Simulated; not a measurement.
# CH₇BGe: a spread of methods and bases, part 2 of 2

Gaussian basis; the settings change from run to run.

## Step 7: r2SCAN50/def2-mTZVPP

Options: atoms shaken by 0.03 Å, D3(BJ) with three-body dispersion.

The input, in.yaml:

```yaml
crystal:
  periodic: [false, false, false]
  atoms:
    - {symbol: B, position_ang: [-0.935043, 0.033073, -1.206118]}
    - {symbol: C, position_ang: [0.545447, 0.045269, -0.783820]}
    - {symbol: Ge, position_ang: [0.363317, -0.000203, 1.246104]}
    - {symbol: H, position_ang: [-1.554137, -0.951720, -1.350949]}
    - {symbol: H, position_ang: [-1.532185, 1.122117, -1.304579]}
    - {symbol: H, position_ang: [1.044285, 0.948620, -0.891469]}
    - {symbol: H, position_ang: [1.110029, -0.822434, -0.975849]}
    - {symbol: H, position_ang: [-0.297355, -1.369183, 1.646973]}
    - {symbol: H, position_ang: [-0.526511, 1.149023, 1.752961]}
    - {symbol: H, position_ang: [1.720694, 0.007623, 1.849279]}
basis:
  gaussian: {orbitals: def2-mTZVPP}
hamiltonian: {xc: {name: r2SCAN50}, dispersion: d3bjatm}
output: {forces: true}
```

Launch:

```bash
> dft run in.yaml --threads 2 --pin off --events-out ev --progress --plain --max-ram 4352MiB
```

Standard output, cut to the lines that bear on the results:

```text
Functional definition: r2SCAN50
  name "r2SCAN50"
  cite "Bursch, Neugebauer, Ehlert & Grimme, J. Chem. Phys. 156, 134105 (2022) doi:10.1063/5.0086040"
  cite "Furness, Kaplan, Ning, Perdew & Sun, J. Phys. Chem. Lett. 11, 8208 (2020) doi:10.1021/acs.jpclett.0c02405"
  cite "Furness, Kaplan, Ning, Perdew & Sun, J. Phys. Chem. Lett. 11, 9248 (2020) doi:10.1021/acs.jpclett.0c03077"
  parent r2scan
[...]
1032 factors; integrals over basis functions are off by at most 1.2e-3 eV
[...]
mean field -58342.73375562 eV, -2144.0559193938 hartree, gradient 6.0e-5 eV, S^2 0.000000; 0 other end points of the search recorded, 0 dependent functions left out
[...]
reference -58342.73376337 eV, -2144.0559196784 hartree; 25, 25 occupied and 84, 84 virtual orbitals, 1032 factors
Total energy: -58342.79586653 eV, -2144.0582019275 hartree
Atom 0 at    -0.935043     0.033073    -1.206118 Å, force     0.169993     1.549630     0.156878 eV/Å
Atom 1 at     0.545447     0.045269    -0.783820 Å, force    -2.309941    -0.594345     1.450419 eV/Å
Atom 2 at     0.363317    -0.000203     1.246104 Å, force    -1.350952    -0.882229    -0.618472 eV/Å
Atom 3 at    -1.554137    -0.951720    -1.350949 Å, force    -0.102842    -0.390356    -0.073543 eV/Å
Atom 4 at    -1.532185     1.122117    -1.304579 Å, force     0.528782    -1.041100     0.081541 eV/Å
Atom 5 at     1.044285     0.948620    -0.891469 Å, force     1.071899     1.433626    -0.599788 eV/Å
Atom 6 at     1.110029    -0.822434    -0.975849 Å, force     0.769455    -0.791771    -0.362645 eV/Å
Atom 7 at    -0.297355    -1.369183     1.646973 Å, force     0.266164     0.728378    -0.158293 eV/Å
Atom 8 at    -0.526511     1.149023     1.752961 Å, force     0.304862    -0.212700    -0.090737 eV/Å
Atom 9 at     1.720694     0.007623     1.849279 Å, force     0.652579     0.200866     0.214641 eV/Å
Dipole moment:     0.233631     0.017650     0.098006 e Å
```

It took 3.2 s on 2 threads of Arm Neoverse V2, shared host.

Largest force 2.792 eV/Å, dipole 1.22 D.

## Step 8: B3LYP/def2-SVP

Options: multiplicity 3, a grid of angular degree 47.

The input, in.yaml:

```yaml
crystal:
  periodic: [false, false, false]
  atoms:
    - {symbol: B, position_ang: [-0.924239, 0.052751, -1.201551]}
    - {symbol: C, position_ang: [0.528976, 0.032253, -0.736664]}
    - {symbol: Ge, position_ang: [0.342754, -0.065913, 1.245956]}
    - {symbol: H, position_ang: [-1.520836, -0.970930, -1.383452]}
    - {symbol: H, position_ang: [-1.516828, 1.089408, -1.305211]}
    - {symbol: H, position_ang: [1.109597, 0.941420, -0.903626]}
    - {symbol: H, position_ang: [1.110950, -0.856891, -0.987083]}
    - {symbol: H, position_ang: [-0.346190, -1.374739, 1.659480]}
    - {symbol: H, position_ang: [-0.462760, 1.127825, 1.780463]}
    - {symbol: H, position_ang: [1.761577, -0.026286, 1.834590]}
basis:
  gaussian: {orbitals: def2-SVP, final_grid: {core_spheres: 20, valence_spheres: 16, degree: 47}}
magnetization: {spin_polarized: true, initial_magnetization: 2}
hamiltonian: {xc: {name: B3LYP}}
output: {forces: true}
```

Same command.

Standard output, cut to the lines that bear on the results:

```text
Functional definition: B3LYP
  name "B3LYP"
  cite "Stephens, Devlin, Chabalowski & Frisch, J. Phys. Chem. 98, 11623 (1994) doi:10.1021/j100096a001"
  cite "Becke, Phys. Rev. A 38, 3098 (1988) doi:10.1103/PhysRevA.38.3098"
  cite "Lee, Yang & Parr, Phys. Rev. B 37, 785 (1988) doi:10.1103/PhysRevB.37.785"
  cite "Vosko, Wilk & Nusair, Can. J. Phys. 58, 1200 (1980) doi:10.1139/p80-159"
[...]
967 factors; integrals over basis functions are off by at most 1.2e-3 eV
[...]
mean field -58332.69649057 eV, -2143.6870567068 hartree, gradient 7.6e-6 eV, S^2 2.004396; 5 other end points of the search recorded, 0 dependent functions left out
[...]
reference -58332.69674857 eV, -2143.6870661881 hartree; 26, 24 occupied and 69, 71 virtual orbitals, 967 factors
Total energy: -58332.69674857 eV, -2143.6870661881 hartree
Atom 0 at    -0.924239     0.052751    -1.201551 Å, force    -0.133367    -2.699530    -0.232321 eV/Å
Atom 1 at     0.528976     0.032253    -0.736664 Å, force     1.219418     1.364316     1.028438 eV/Å
Atom 2 at     0.342754    -0.065913     1.245956 Å, force    -0.533496     0.071481     0.604689 eV/Å
Atom 3 at    -1.520836    -0.970930    -1.383452 Å, force    -1.281557    -0.008087    -0.027797 eV/Å
Atom 4 at    -1.516828     1.089408    -1.305211 Å, force    -0.544176     1.277618    -0.577223 eV/Å
Atom 5 at     1.109597     0.941420    -0.903626 Å, force     0.659195     0.153370     0.279217 eV/Å
Atom 6 at     1.110950    -0.856891    -0.987083 Å, force     0.067017    -0.150529    -1.182793 eV/Å
Atom 7 at    -0.346190    -1.374739     1.659480 Å, force    -0.021282    -0.072819    -0.084513 eV/Å
Atom 8 at    -0.462760     1.127825     1.780463 Å, force    -0.028075     0.086672    -0.080802 eV/Å
Atom 9 at     1.761577    -0.026286     1.834590 Å, force     0.596322    -0.022493     0.273104 eV/Å
Dipole moment:     0.317490     0.088058     0.183460 e Å
```

Run time: 13 s. Hardware: 2 threads of Arm Neoverse V2, shared host; peak memory 0.3 GiB.

Largest force 2.713 eV/Å, dipole 1.81 D, ⟨S²⟩ 2.004.

## Step 9: PBEsol/aug-cc-pVDZ

This run has D4 dispersion.

Edit in.yaml of step 8 so:

```diff
@@ -14,5 +14,3 @@
 basis:
-  gaussian: {orbitals: def2-SVP, final_grid: {core_spheres: 20, valence_spheres: 16, degree: 47}}
-magnetization: {spin_polarized: true, initial_magnetization: 2}
-hamiltonian: {xc: {name: B3LYP}}
-output: {forces: true}
+  gaussian: {orbitals: aug-cc-pVDZ}
+hamiltonian: {xc: {name: PBEsol}, dispersion: d4}
```

The command is unchanged.

Standard output:

```text
Functional definition: PBEsol
  name "PBEsol"
  cite "Perdew et al., Phys. Rev. Lett. 100, 136406 (2008) doi:10.1103/PhysRevLett.100.136406"
  cite "Perdew, Burke & Ernzerhof, Phys. Rev. Lett. 77, 3865 (1996) doi:10.1103/PhysRevLett.77.3865"
  parent pbesol
  exchange = pbesol_x
  correlation = pbesol_c
1334 factors; their error is unknown
mean field evaluation 1: about -58271.7161 eV, gradient 6.4e1 eV
mean field evaluation 2: about -58248.2527 eV, gradient 1.0e2 eV
mean field evaluation 4: about -58282.4594 eV, gradient 4.3e0 eV
mean field evaluation 8: about -58282.5376 eV, gradient 2.6e-1 eV
mean field evaluation 16: about -58282.4962 eV, gradient 1.2e-4 eV
mean field -58282.49615764 eV, -2141.8422284985 hartree, gradient 2.0e-5 eV, S^2 0.000000; 0 other end points of the search recorded, 0 dependent functions left out
reference -58282.49624361 eV, -2141.8422316578 hartree; 25, 25 occupied and 120, 120 virtual orbitals, 1334 factors
Total energy: -58282.54942901 eV, -2141.8441861852 hartree
```

Wall time 2.3 s (2 threads of Arm Neoverse V2, shared host).

## Step 10: wB97X/STO-3G

Set apart from the defaults: charge -1, multiplicity 2, a grid of angular degree 11.

Edit in.yaml of step 9 so:

```diff
@@ -14,3 +14,6 @@
 basis:
-  gaussian: {orbitals: aug-cc-pVDZ}
-hamiltonian: {xc: {name: PBEsol}, dispersion: d4}
+  gaussian: {orbitals: STO-3G, final_grid: {core_spheres: 5, valence_spheres: 4, degree: 11}}
+total_charge: -1
+magnetization: {spin_polarized: true, initial_magnetization: 1}
+hamiltonian: {xc: {name: wB97X}}
+output: {forces: true}
```

Same command.

Standard output, cut to the lines that bear on the results:

```text
Functional definition: wB97X
  name "wB97X"
  cite "Chai & Head-Gordon, J. Chem. Phys. 128, 084106 (2008) doi:10.1063/1.2834918"
  cite "Becke, J. Chem. Phys. 107, 8554 (1997) doi:10.1063/1.475007"
[...]
  # The coefficients of nought are those of the uniform gas.
[...]
      + exact_x_lr(omega)
[...]
      + integral(e_c_pw_opposite_spin*poly(b97_u_opposite, 1, cos1, cos2, cos3, cos4))
413 factors; integrals over basis functions are off by at most 8.5e-5 eV
152 factors; integrals over basis functions are off by at most 1.8e-6 eV
[...]
mean field -57668.74760998 eV, -2119.2873853857 hartree, gradient 5.3e-5 eV, S^2 0.755550; 0 other end points of the search recorded, 0 dependent functions left out
[...]
reference -57668.74755852 eV, -2119.2873834947 hartree; 26, 25 occupied and 9, 10 virtual orbitals, 413 factors
Total energy: -57668.74755852 eV, -2119.2873834947 hartree
Atom 0 at    -0.924239     0.052751    -1.201551 Å, force    -2.846551     0.074392    -1.855232 eV/Å
Atom 1 at     0.528976     0.032253    -0.736664 Å, force     0.219005    -0.183792     3.145180 eV/Å
Atom 2 at     0.342754    -0.065913     1.245956 Å, force     0.463570     0.016682     0.311290 eV/Å
Atom 3 at    -1.520836    -0.970930    -1.383452 Å, force     0.397592     0.603550     0.186282 eV/Å
Atom 4 at    -1.516828     1.089408    -1.305211 Å, force     0.397708    -0.609268     0.143101 eV/Å
Atom 5 at     1.109597     0.941420    -0.903626 Å, force     0.423096     0.114149    -0.458919 eV/Å
Atom 6 at     1.110950    -0.856891    -0.987083 Å, force     0.417241    -0.066295    -0.477385 eV/Å
Atom 7 at    -0.346190    -1.374739     1.659480 Å, force     1.168651     2.062232    -0.468927 eV/Å
Atom 8 at    -0.462760     1.127825     1.780463 Å, force     1.340937    -1.902045    -0.666854 eV/Å
Atom 9 at     1.761577    -0.026286     1.834590 Å, force    -1.981249    -0.109604     0.141464 eV/Å
Dipole moment:     0.866330    -0.069984     1.406509 e Å
```

Run time: 0.75 s. Hardware: 2 threads of Arm Neoverse V2, shared host.

Largest force 3.399 eV/Å, ⟨S²⟩ 0.756.

## Step 11: The runs in one table

| level | charge | multiplicity | geometry | functions | energy (eV) | time |
| --- | --- | --- | --- | --- | --- | --- |
| revPBE0/def2-TZVPD | -1 | 2 | relaxed | 191 | -58340.754 | 10 s |
| PBE/x2c-TZVPPall | 0 | 3 | relaxed, point charge | 208 | -58923.981 | 14 s |
| PBEsol/def2-mTZVPP | 0 | 1 | relaxed | 109 | -58283.859 | 0.7 s |
| wB97/ANO-RCC-VTZP | 0 | 1 | shaken | 201 | -58945.021 | 8.5 s |
| MP2/def2-TZVPD | 0 | 1 | relaxed | 191 | -58301.213 | 2.6 s |
| r2SCAN50/def2-mTZVPP | 0 | 1 | shaken | 109 | -58342.796 | 3.2 s |
| B3LYP/def2-SVP | 0 | 3 | relaxed | 95 | -58332.697 | 13 s |
| PBEsol/aug-cc-pVDZ | 0 | 1 | relaxed | 145 | -58282.549 | 2.3 s |
| wB97X/STO-3G | -1 | 2 | relaxed | 35 | -57668.748 | 0.75 s |

## Step 12: Outcome

This closing draws on all 2 parts.

```
                                         quantity                      value
                                             runs                          9
                                         quickest  PBEsol/def2-mTZVPP, 0.7 s
                                          slowest     PBE/x2c-TZVPPall, 14 s
spread of total energies, same state and geometry                    18.7 eV
```

**Reading.** PBE/x2c-TZVPPall took 20 times as long as PBEsol/def2-mTZVPP. The jobs differ in tasks and options as well as level. The totals spread over 19 eV; they can't be compared across methods or bases. At the PBE0-D4/def2-TZVP geometry and in the same state, runs without warnings or point charges leave forces up to 0.37 eV/Å (PBEsol/def2-mTZVPP), against 2.8 eV/Å where the atoms were moved.
